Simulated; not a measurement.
# ZnS: an axial (c/a) deformation path

Aim: for ZnS, look for other minima along an axial (c/a) path.

Method: DFT r2SCAN, scalar-relativistic, plane waves, PAW.

1 further run of the same task is left out (set aside as unsound or not needed). Runs told in other sessions of the task aren't counted.

## 1. Starting point

The structure is hexagonal, space group P6_3mc (No. 186). Conventional cell: a = 3.807 Å, b = 3.807 Å, c = 6.246 Å, α = 90.00°, β = 90.00°, γ = 120.00°. Zn (site symmetry 3m) has 4 S at 2.33 to 2.34 Å in its first shell of neighbours. Around S (site symmetry 3m) lie 4 Zn at 2.33 to 2.34 Å.

Coordinates:

```
CELL_PARAMETERS angstrom
3.80672 0.00000 0.00000
-1.90336 3.29672 0.00000
0.00000 0.00000 6.24574
ATOMIC_POSITIONS crystal
Zn 0.33333 0.66667 0.00539
Zn 0.66667 0.33333 0.50539
S 0.33333 0.66667 0.37961
S 0.66667 0.33333 0.87961
```

It is the result of an earlier relaxation at this level (volume 19.60 Å³/atom; gap on the mesh: 2.78 eV).

## 2. The reference: the undisturbed cell on the scan's mesh

The input, input.yaml:

```yaml
crystal:
  lattice:
    - [3.8067217484, 0.0, 0.0]
    - [-1.9033608742, 3.2967177392, 0.0]
    - [0.0, 0.0, 6.2457351519]
  atoms:
    - { symbol: Zn, position: [0.3333333333, 0.6666666667, 0.0053880718] }
    - { symbol: Zn, position: [0.6666666667, 0.3333333333, 0.5053880718] }
    - { symbol: S, position: [0.3333333333, 0.6666666667, 0.3796119282] }
    - { symbol: S, position: [0.6666666667, 0.3333333333, 0.8796119282] }
basis:
  ecutwfc: 500
kpoints:
  mp_grid: { grid: [12, 12, 4] }
hamiltonian:
  xc: r2scan
scf:
  occupations: { method: gaussian, width: 0.05 }
output:
  forces: true
  stress: true
  eigenvalues: true
```

Command:

```bash
$ dft run input.yaml --threads 1 --pin off --max-ram 2560MiB --backend cpu --events-out ev --progress --plain --runs-dir out
```

Standard output, shortened:

```text
Warning: RAYON_NUM_THREADS=1 ignored (pool sized by the plan → 1); use --threads N
[...]
Pseudopotentials: kind: paw
Pseudopotential: Zn, paw, valence charge 12, recommended cutoff 500 eV (meta_gga), Zn.paw
Pseudopotential: S, paw, valence charge 6, recommended cutoff 500 eV (meta_gga), S.paw
Functional definition: r2SCAN
[...]
Crystal: 4 atoms, lattice volume = 78.382 Å³
Basis set: ecut = 500 eV, 1973 PW (Γ), exchange–correlation on 120×120×192 points (64 copies of the dense FFT grid, shifted against one another)
Bands: 22, of which v1, the nominal top of the filled ones, is band 18 counted from 1 (17 counted from 0)
Symmetry: 12 space group operations
Space group: P63mc (ITA 186), of the structure as read, at distance tolerance 4.3e-5 Å
k-points: 57 of 576 (time reversal used)
[...]
SCF iter   1: F=—  HF=-8466.894048 eV  |F-HF|=—  |Δ(HF+E_count)|=         —  Δρ=1.56e-2  dr2=9.40e-2  dr2_τ=1.33e-2  ethr=1.77e-3  ⟨swp⟩=5.9  Hψ=6005  notcnv=0
[...]
SCF iter   7: F=-8466.890773 eV  HF=-8466.890773 eV  |F-HF|=1.18e-8  |Δ(HF+E_count)|=   4.17e-7  Δρ=5.58e-6  dr2=2.50e-8  dr2_τ=5.44e-10  ethr=2.78e-10  ⟨swp⟩=6.0  Hψ=6519  notcnv=0
[...]
SCF converged after 7 iterations
Free energy (F): -8466.890773 eV
[...]
E sigma→0 (E₀):  -8466.890773 eV
Fermi energy:    7.004739 eV
[...]
--- Forces (eV/Å), atoms counted from 1 ---
  atom   1  Zn     0.00000000     0.00000000    -0.00137738
  atom   2  Zn    -0.00000000    -0.00000000    -0.00137738
  atom   3  S      0.00000000     0.00000000     0.00135517
  atom   4  S     -0.00000000    -0.00000000     0.00135517
[...]
--- Stress (GPa, compression-positive) ---
       -0.042639       0.000000       0.000000
        0.000000      -0.042639      -0.000000
        0.000000      -0.000000      -0.022772
  P = ⅓ Tr σ = -0.0360 GPa (-0.360 kbar)
--- Band table (eV; the first three rows and the last of 57) ---
  k-point 0: bands = ["-8.1352", "-7.1724", "-0.9150", "-0.8997", "-0.8997", "-0.8094", "-0.8094", "-0.4122", "-0.4122", "-0.3345", "-0.3345", "-0.1795", "0.1478", "4.6953", "4.6953", "5.5313", "5.6164", "5.6164", "8.3924", "9.2255", "12.3892", "12.3892"]
[...]
```

It took 30 s on 1 thread of Intel Xeon at 2.70GHz, shared host; peak memory 0.56 GiB.

Reference values: F = -8466.8908 eV; pressure -0.04 GPa; largest force 0.001 eV/Å; gap on the mesh 2.78 eV.

## 3. Next: an axial (c/a) deformation path

At fixed volume and fractional coordinates, lengths along (0.000, 0.000, 1.000) are scaled against those across it; ρ is that ratio over its starting value.

## 4. Point ρ = 0.850

Edit input.yaml of step 2 so:

```diff
@@ -2,5 +2,5 @@
   lattice:
-    - [3.8067217484, 0.0, 0.0]
-    - [-1.9033608742, 3.2967177392, 0.0]
-    - [0.0, 0.0, 6.2457351519]
+    - [4.0186312587, 0.0, 0.0]
+    - [-2.0093156294, 3.4802367585, 0.0]
+    - [0.0, 0.0, 5.6044050362]
   atoms:
```

Command:

```bash
$ dft run input.yaml --threads 1 --pin off --max-ram 2560MiB --backend cpu --events-out ev --progress --plain --runs-dir out
```

Standard output, shortened:

```text
Warning: RAYON_NUM_THREADS=1 ignored (pool sized by the plan → 1); use --threads N
[...]
[... 4 set-up lines as earlier in the session ...]
[...]
Crystal: 4 atoms, lattice volume = 78.382 Å³
Basis set: ecut = 500 eV, 1995 PW (Γ), exchange–correlation on 120×120×180 points (64 copies of the dense FFT grid, shifted against one another)
Bands: 22, of which v1, the nominal top of the filled ones, is band 18 counted from 1 (17 counted from 0)
[... 2 set-up lines as earlier in the session ...]
k-points: 57 of 576 (time reversal used)
[...]
SCF iter   1: F=—  HF=-8466.147580 eV  |F-HF|=—  |Δ(HF+E_count)|=         —  Δρ=1.57e-2  dr2=9.40e-2  dr2_τ=1.77e-2  ethr=1.77e-3  ⟨swp⟩=6.5  Hψ=6475  notcnv=0
[...]
SCF iter   7: F=-8466.148901 eV  HF=-8466.148901 eV  |F-HF|=1.50e-9  |Δ(HF+E_count)|=   4.95e-7  Δρ=6.49e-6  dr2=5.12e-8  dr2_τ=5.69e-10  ethr=2.78e-10  ⟨swp⟩=3.0  Hψ=5757  notcnv=0
[...]
SCF converged after 7 iterations
Free energy (F): -8466.148901 eV
[...]
E sigma→0 (E₀):  -8466.148901 eV
Fermi energy:    6.877143 eV
[...]
--- Forces (eV/Å), atoms counted from 1 ---
  atom   1  Zn    -0.00000000     0.00000000    -2.04089300
  atom   2  Zn     0.00000000    -0.00000000    -2.04089300
  atom   3  S     -0.00000000     0.00000000     2.04088666
  atom   4  S      0.00000000     0.00000000     2.04088666
[...]
--- Stress (GPa, compression-positive) ---
       -5.878593      -0.000000       0.000000
       -0.000000      -5.878593       0.000000
        0.000000       0.000000      24.162321
  P = ⅓ Tr σ = 4.1350 GPa (41.350 kbar)
--- Band table (eV; the first three rows and the last of 57) ---
[... band rows left out ...]
[...]
```

It took 18 s on 1 thread of Intel Xeon at 2.70GHz, shared host; peak memory 0.54 GiB.

## 5. Point ρ = 1.200

Edit input.yaml of step 4 so:

```diff
@@ -2,5 +2,5 @@
   lattice:
-    - [4.0186312587, 0.0, 0.0]
-    - [-2.0093156294, 3.4802367585, 0.0]
-    - [0.0, 0.0, 5.6044050362]
+    - [3.5822623171, 0.0, 0.0]
+    - [-1.7911311586, 3.1023301697, 0.0]
+    - [0.0, 0.0, 7.0529541657]
   atoms:
```

Command:

```bash
$ dft run input.yaml --threads 1 --pin off --max-ram 2560MiB --backend cpu --events-out ev --progress --plain --runs-dir out
```

Standard output, shortened:

```text
[...]
SCF converged after 7 iterations
Free energy (F): -8466.206722 eV
[...]
E sigma→0 (E₀):  -8466.206722 eV
Fermi energy:    6.827308 eV
[...]
--- Forces (eV/Å), atoms counted from 1 ---
  atom   1  Zn    -0.00000000     0.00000000     0.50489487
  atom   2  Zn    -0.00000000    -0.00000000     0.50489487
  atom   3  S      0.00000000     0.00000000    -0.50493763
  atom   4  S      0.00000000    -0.00000000    -0.50493763
[...]
--- Stress (GPa, compression-positive) ---
       10.633141       0.000000       0.000000
       -0.000000      10.633141      -0.000000
        0.000000      -0.000000     -10.663100
  P = ⅓ Tr σ = 3.5344 GPa (35.344 kbar)
--- Band table (eV; the first three rows and the last of 57) ---
  k-point 0: bands = ["-8.2082", "-7.6463", "-1.0243", "-1.0243", "-0.9794", "-0.9794", "-0.9375", "-0.5578", "-0.4603", "-0.4603", "-0.4254", "-0.4254", "0.4392", "4.8184", "5.5065", "5.5065", "5.9766", "5.9766", "7.6770", "10.6766", "11.9762", "13.3542"]
[...]
```

Run time: 19 s. Hardware: 1 thread of Intel Xeon at 2.70GHz, shared host; peak memory 0.54 GiB.

## 6. At ρ = 0.920

Edit input.yaml of step 5 so:

```diff
@@ -2,5 +2,5 @@
   lattice:
-    - [3.5822623171, 0.0, 0.0]
-    - [-1.7911311586, 3.1023301697, 0.0]
-    - [0.0, 0.0, 7.0529541657]
+    - [3.9140093385, 0.0, 0.0]
+    - [-1.9570046693, 3.3896315178, 0.0]
+    - [0.0, 0.0, 5.9080221619]
   atoms:
```

Command:

```bash
$ dft run input.yaml --threads 1 --pin off --max-ram 2560MiB --backend cpu --events-out ev --progress --plain --runs-dir out
```

Standard output, shortened:

```text
[...]
SCF converged after 7 iterations
Free energy (F): -8466.708922 eV
[...]
E sigma→0 (E₀):  -8466.708922 eV
Fermi energy:    7.034203 eV
[...]
--- Forces (eV/Å), atoms counted from 1 ---
  atom   1  Zn    -0.00000000     0.00000000    -0.76903118
  atom   2  Zn     0.00000000    -0.00000000    -0.76903118
  atom   3  S     -0.00000000     0.00000000     0.76902254
  atom   4  S      0.00000000    -0.00000000     0.76902254
[...]
--- Stress (GPa, compression-positive) ---
       -3.566550      -0.000000      -0.000000
       -0.000000      -3.566550       0.000000
        0.000000       0.000000      10.302284
  P = ⅓ Tr σ = 1.0564 GPa (10.564 kbar)
--- Band table (eV; the first three rows and the last of 57) ---
  k-point 0: bands = ["-8.1593", "-6.9953", "-0.9803", "-0.8860", "-0.8860", "-0.7640", "-0.7640", "-0.4466", "-0.4466", "-0.3534", "-0.3534", "-0.1635", "0.1457", "4.3487", "4.3487", "5.5377", "5.5377", "5.6577", "8.4107", "8.6181", "12.0303", "12.0303"]
[...]
```

Run time: 25 s. Hardware: 1 thread of Intel Xeon at 2.70GHz, shared host; peak memory 0.54 GiB.

## 7. ρ = 1.100

Edit input.yaml of step 6 so:

```diff
@@ -2,5 +2,5 @@
   lattice:
-    - [3.9140093385, 0.0, 0.0]
-    - [-1.9570046693, 3.3896315178, 0.0]
-    - [0.0, 0.0, 5.9080221619]
+    - [3.687682918, 0.0, 0.0]
+    - [-1.843841459, 3.1936270881, 0.0]
+    - [0.0, 0.0, 6.6554693481]
   atoms:
```

Command:

```bash
$ dft run input.yaml --threads 1 --pin off --max-ram 2560MiB --backend cpu --events-out ev --progress --plain --runs-dir out
```

Standard output, shortened:

```text
Warning: RAYON_NUM_THREADS=1 ignored (pool sized by the plan → 1); use --threads N
[...]
[... 4 set-up lines as earlier in the session ...]
[...]
Crystal: 4 atoms, lattice volume = 78.382 Å³
Basis set: ecut = 500 eV, 2005 PW (Γ), exchange–correlation on 108×108×200 points (64 copies of the dense FFT grid, shifted against one another)
Bands: 22, of which v1, the nominal top of the filled ones, is band 18 counted from 1 (17 counted from 0)
[... 2 set-up lines as earlier in the session ...]
k-points: 57 of 576 (time reversal used)
[...]
SCF iter   1: F=—  HF=-8466.693019 eV  |F-HF|=—  |Δ(HF+E_count)|=         —  Δρ=1.57e-2  dr2=9.58e-2  dr2_τ=1.43e-2  ethr=1.77e-3  ⟨swp⟩=5.9  Hψ=6008  notcnv=0
[...]
SCF iter   7: F=-8466.689795 eV  HF=-8466.689795 eV  |F-HF|=1.51e-8  |Δ(HF+E_count)|=   3.99e-7  Δρ=6.13e-6  dr2=2.89e-8  dr2_τ=6.16e-10  ethr=2.78e-10  ⟨swp⟩=6.0  Hψ=6442  notcnv=0
[...]
SCF converged after 7 iterations
Free energy (F): -8466.689795 eV
[...]
E sigma→0 (E₀):  -8466.689795 eV
Fermi energy:    6.954849 eV
[...]
--- Forces (eV/Å), atoms counted from 1 ---
  atom   1  Zn     0.00000000     0.00000000     0.40044679
  atom   2  Zn     0.00000000     0.00000000     0.40044679
  atom   3  S      0.00000000     0.00000000    -0.40046407
  atom   4  S      0.00000000    -0.00000000    -0.40046407
[...]
--- Stress (GPa, compression-positive) ---
        5.104009       0.000000       0.000000
       -0.000000       5.104009       0.000000
        0.000000       0.000000      -7.309212
  P = ⅓ Tr σ = 0.9663 GPa (9.663 kbar)
--- Band table (eV; the first three rows and the last of 57) ---
[... band rows left out ...]
[...]
```

It took 19 s on 1 thread of Intel Xeon at 2.70GHz, shared host; peak memory 0.53 GiB.

## 8. Point ρ = 0.960

Edit input.yaml of step 7 so:

```diff
@@ -2,5 +2,5 @@
   lattice:
-    - [3.687682918, 0.0, 0.0]
-    - [-1.843841459, 3.1936270881, 0.0]
-    - [0.0, 0.0, 6.6554693481]
+    - [3.8588751024, 0.0, 0.0]
+    - [-1.9294375512, 3.3418838687, 0.0]
+    - [0.0, 0.0, 6.0780516488]
   atoms:
@@ -22 +22,5 @@
   eigenvalues: true
+  write_density: true
+  write_potential: true
+  elf: true
+  volumetric_format: npy
```

Command:

```bash
$ dft run input.yaml --threads 1 --pin off --max-ram 2560MiB --backend cpu --events-out ev --progress --plain --runs-dir out
```

Standard output, shortened:

```text
[...]
SCF converged after 7 iterations
Free energy (F): -8466.848732 eV
[...]
E sigma→0 (E₀):  -8466.848732 eV
Fermi energy:    7.013961 eV
[...]
--- Forces (eV/Å), atoms counted from 1 ---
  atom   1  Zn     0.00000000     0.00000000    -0.31663105
  atom   2  Zn    -0.00000000    -0.00000000    -0.31663105
  atom   3  S      0.00000000     0.00000000     0.31661744
  atom   4  S     -0.00000000    -0.00000000     0.31661744
[...]
--- Stress (GPa, compression-positive) ---
       -1.894324       0.000000      -0.000000
        0.000000      -1.894324       0.000000
       -0.000000       0.000000       4.520733
  P = ⅓ Tr σ = 0.2440 GPa (2.440 kbar)
--- Band table (eV; the first three rows and the last of 57) ---
  k-point 0: bands = ["-8.1416", "-7.0799", "-0.9394", "-0.8870", "-0.8870", "-0.7825", "-0.7825", "-0.4232", "-0.4232", "-0.3365", "-0.3365", "-0.1440", "0.1202", "4.5238", "4.5238", "5.5718", "5.5718", "5.6092", "8.4187", "8.9225", "12.2061", "12.2061"]
[...]
```

Wall time 27 s (1 thread of Intel Xeon at 2.70GHz, shared host); peak memory 0.53 GiB.

Density in a lattice plane of the grid's cell (edges 3.86 and 6.08 Å, at 0.333 of the third edge), which holds Zn and S.

Values in e/Å³, 12 rows by 8 columns:
```
 0.27  0.14  0.16  0.41  1.08  0.63  0.92  0.84
 0.21  0.08  0.10  0.33  0.98  0.76  0.95  0.75
 0.11  0.04  0.05  0.17  0.53  0.96  0.87  0.37
 0.07  0.03  0.04  0.10  0.28  0.53  0.47  0.20
 0.11  0.07  0.08  0.15  0.68  3.98  2.47  0.40
 0.22  0.19  0.19  0.26  1.48 27.43 13.45  0.74
 0.27  0.33  0.32  0.28  0.58  2.56  1.71  0.39
 0.21  0.29  0.27  0.19  0.16  0.22  0.20  0.15
 0.11  0.15  0.14  0.09  0.06  0.04  0.05  0.06
 0.07  0.09  0.08  0.06  0.05  0.06  0.05  0.05
 0.11  0.12  0.12  0.11  0.16  0.22  0.20  0.14
 0.21  0.18  0.18  0.27  0.58  0.88  0.83  0.45
```
Columns run along the first of these edges and rows up along the second, over one cell in 8 and 12 even steps from the bottom left corner. Atoms in the plane (fractional): Zn at (0.67, 0.51), S at (0.67, 0.88).

ELF in the same plane.

Ten even steps from ' ' (0.00) to '@' (0.88):
```
++::......==##@@@@%%++++##@@@@%%
**--....::++%%@@@@++..  --%%@@@@
**--....::++%%@@%%++....--%%@@%%
++::..  ..==##%%@@%%####%%@@@@%%
--..      ::++##@@@@@@@@@@@@%%**
..        ..--++**########**++--
            ..::::::::::::::::..
....................    ........
::--====--::......        ......
--++******==::....          ....
++####%%##**--::..        ....::
**##%%%%%%##==::............::--
**##########++--......::....::==
++**####****==::............::--
--++++++++==::..            ..::
..::------::..                  
............      ........      
..............::--==++++++==::..
::..........--++##%%%%%%%%##**==
--........::++%%@@@@@@@@@@@@%%**
```
Columns run along the first of these edges and rows up along the second, over one cell in 16 and 20 even steps from the bottom left corner. Atoms in the plane (fractional): Zn at (0.67, 0.51), S at (0.67, 0.88).

Both are smooth fields of the valence electrons: close to the nuclei they are not physical.

Maxima of ELF outside the ion cores: 0.90 on the S–Zn line, 0.8 Å from S.

## 9. Point ρ = 1.050

Edit input.yaml of step 8 so:

```diff
@@ -2,5 +2,5 @@
   lattice:
-    - [3.8588751024, 0.0, 0.0]
-    - [-1.9294375512, 3.3418838687, 0.0]
-    - [0.0, 0.0, 6.0780516488]
+    - [3.745312272, 0.0, 0.0]
+    - [-1.872656136, 3.2435355726, 0.0]
+    - [0.0, 0.0, 6.4522288628]
   atoms:
@@ -22,5 +22 @@
   eigenvalues: true
-  write_density: true
-  write_potential: true
-  elf: true
-  volumetric_format: npy
```

Command:

```bash
$ dft run input.yaml --threads 1 --pin off --max-ram 2560MiB --backend cpu --events-out ev --progress --plain --runs-dir out
```

Standard output, shortened:

```text
Warning: RAYON_NUM_THREADS=1 ignored (pool sized by the plan → 1); use --threads N
[...]
[... 4 set-up lines as earlier in the session ...]
[...]
Crystal: 4 atoms, lattice volume = 78.382 Å³
Basis set: ecut = 500 eV, 1979 PW (Γ), exchange–correlation on 120×120×192 points (64 copies of the dense FFT grid, shifted against one another)
Bands: 22, of which v1, the nominal top of the filled ones, is band 18 counted from 1 (17 counted from 0)
[... 2 set-up lines as earlier in the session ...]
k-points: 57 of 576 (time reversal used)
[...]
SCF iter   1: F=—  HF=-8466.839461 eV  |F-HF|=—  |Δ(HF+E_count)|=         —  Δρ=1.56e-2  dr2=9.48e-2  dr2_τ=1.36e-2  ethr=1.77e-3  ⟨swp⟩=5.8  Hψ=5909  notcnv=0
[...]
SCF iter   7: F=-8466.836057 eV  HF=-8466.836057 eV  |F-HF|=1.34e-8  |Δ(HF+E_count)|=   4.04e-7  Δρ=5.76e-6  dr2=2.56e-8  dr2_τ=5.68e-10  ethr=2.78e-10  ⟨swp⟩=6.0  Hψ=6482  notcnv=0
[...]
SCF converged after 7 iterations
Free energy (F): -8466.836057 eV
[...]
E sigma→0 (E₀):  -8466.836057 eV
Fermi energy:    6.993261 eV
[...]
--- Forces (eV/Å), atoms counted from 1 ---
  atom   1  Zn    -0.00000000    -0.00000000     0.25341519
  atom   2  Zn    -0.00000000     0.00000000     0.25341519
  atom   3  S     -0.00000000    -0.00000000    -0.25343436
  atom   4  S     -0.00000000     0.00000000    -0.25343436
[...]
--- Stress (GPa, compression-positive) ---
        2.458159       0.000000       0.000000
        0.000000       2.458159      -0.000000
        0.000000       0.000000      -4.288747
  P = ⅓ Tr σ = 0.2092 GPa (2.092 kbar)
--- Band table (eV; the first three rows and the last of 57) ---
[... band rows left out ...]
[...]
```

Run time: 24 s. Hardware: 1 thread of Intel Xeon at 2.70GHz, shared host; peak memory 0.56 GiB.

## 10. ρ = 0.800

Edit input.yaml of step 9 so:

```diff
@@ -2,5 +2,5 @@
   lattice:
-    - [3.745312272, 0.0, 0.0]
-    - [-1.872656136, 3.2435355726, 0.0]
-    - [0.0, 0.0, 6.4522288628]
+    - [4.100666695, 0.0, 0.0]
+    - [-2.0503333475, 3.5512815303, 0.0]
+    - [0.0, 0.0, 5.3824113904]
   atoms:
```

Command:

```bash
$ dft run input.yaml --threads 1 --pin off --max-ram 2560MiB --backend cpu --events-out ev --progress --plain --runs-dir out
```

Standard output, shortened:

```text
Warning: RAYON_NUM_THREADS=1 ignored (pool sized by the plan → 1); use --threads N
[...]
[... 4 set-up lines as earlier in the session ...]
[...]
Crystal: 4 atoms, lattice volume = 78.382 Å³
Basis set: ecut = 500 eV, 1993 PW (Γ), exchange–correlation on 120×120×160 points (64 copies of the dense FFT grid, shifted against one another)
Bands: 22, of which v1, the nominal top of the filled ones, is band 18 counted from 1 (17 counted from 0)
[... 2 set-up lines as earlier in the session ...]
k-points: 57 of 576 (time reversal used)
[...]
SCF iter   1: F=—  HF=-8465.410114 eV  |F-HF|=—  |Δ(HF+E_count)|=         —  Δρ=1.60e-2  dr2=9.64e-2  dr2_τ=2.25e-2  ethr=1.77e-3  ⟨swp⟩=6.2  Hψ=6584  notcnv=0
[...]
SCF iter   7: F=-8465.414641 eV  HF=-8465.414641 eV  |F-HF|=3.86e-10  |Δ(HF+E_count)|=   5.55e-7  Δρ=7.28e-6  dr2=7.64e-8  dr2_τ=6.79e-10  ethr=2.78e-10  ⟨swp⟩=3.0  Hψ=5727  notcnv=0
[...]
SCF converged after 7 iterations
Free energy (F): -8465.414641 eV
[...]
E sigma→0 (E₀):  -8465.414641 eV
Fermi energy:    6.664068 eV
[...]
--- Forces (eV/Å), atoms counted from 1 ---
  atom   1  Zn     0.00000000    -0.00000000    -3.50202311
  atom   2  Zn    -0.00000000     0.00000000    -3.50202311
  atom   3  S      0.00000000    -0.00000000     3.50204633
  atom   4  S     -0.00000000     0.00000000     3.50204633
[...]
--- Stress (GPa, compression-positive) ---
       -6.841820       0.000000      -0.000000
        0.000000      -6.841820       0.000000
       -0.000000       0.000000      37.692735
  P = ⅓ Tr σ = 8.0030 GPa (80.030 kbar)
--- Band table (eV; the first three rows and the last of 57) ---
[... band rows left out ...]
[...]
```

Wall time 16 s (1 thread of Intel Xeon at 2.70GHz, shared host); peak memory 0.52 GiB.

## 11. At ρ = 1.300

Edit input.yaml of step 10 so:

```diff
@@ -2,5 +2,5 @@
   lattice:
-    - [4.100666695, 0.0, 0.0]
-    - [-2.0503333475, 3.5512815303, 0.0]
-    - [0.0, 0.0, 5.3824113904]
+    - [3.4879481142, 0.0, 0.0]
+    - [-1.7439740571, 3.020651674, 0.0]
+    - [0.0, 0.0, 7.439535133]
   atoms:
```

Command:

```bash
$ dft run input.yaml --threads 1 --pin off --max-ram 2560MiB --backend cpu --events-out ev --progress --plain --runs-dir out
```

Standard output, shortened:

```text
[...]
SCF converged after 7 iterations
Free energy (F): -8465.561317 eV
[...]
E sigma→0 (E₀):  -8465.561317 eV
Fermi energy:    6.695841 eV
[...]
--- Forces (eV/Å), atoms counted from 1 ---
  atom   1  Zn     0.00000000    -0.00000000     0.49385735
  atom   2  Zn     0.00000000     0.00000000     0.49385735
  atom   3  S     -0.00000000    -0.00000000    -0.49388251
  atom   4  S      0.00000000     0.00000000    -0.49388251
[...]
--- Stress (GPa, compression-positive) ---
       16.239166       0.000000       0.000000
       -0.000000      16.239166       0.000000
        0.000000       0.000000     -11.705162
  P = ⅓ Tr σ = 6.9244 GPa (69.244 kbar)
--- Band table (eV; the first three rows and the last of 57) ---
  k-point 0: bands = ["-8.2776", "-7.8535", "-1.0829", "-1.0829", "-1.0519", "-1.0519", "-0.9943", "-0.7394", "-0.5070", "-0.5070", "-0.4851", "-0.4851", "0.5476", "4.3623", "5.8928", "5.8928", "6.2251", "6.2251", "7.1648", "11.3118", "12.2584", "13.4296"]
[...]
```

It took 23 s on 1 thread of Intel Xeon at 2.70GHz, shared host; peak memory 0.56 GiB.

## 12. All points together

All points in order; energies are free energies above the reference cell:

| ρ | ΔE (meV/atom) | pressure (GPa) | gap on the mesh (eV) | space group |
| --- | --- | --- | --- | --- |
| 0.800 | 369.0 | 8.0 | 2.10 | P6_3mc |
| 0.850 | 185.5 | 4.1 | 2.42 | P6_3mc |
| 0.920 | 45.5 | 1.1 | 2.75 | P6_3mc |
| 0.960 | 10.5 | 0.2 | 2.81 | P6_3mc |
| 1.000 | 0.0 | 0.0 | 2.78 | P6_3mc |
| 1.050 | 13.7 | 0.2 | 2.61 | P6_3mc |
| 1.100 | 50.2 | 1.0 | 2.37 | P6_3mc |
| 1.200 | 171.0 | 3.5 | 1.70 | P6_3mc |
| 1.300 | 332.4 | 6.9 | 0.94 | P6_3mc |

## 13. Results

```
     quantity                        value
highest point  369.0 meV/atom at ρ = 0.800
```

**Reading.** No sampled point lies below the undisturbed cell. The gap on the mesh stays between 0.94 and 2.81 eV.
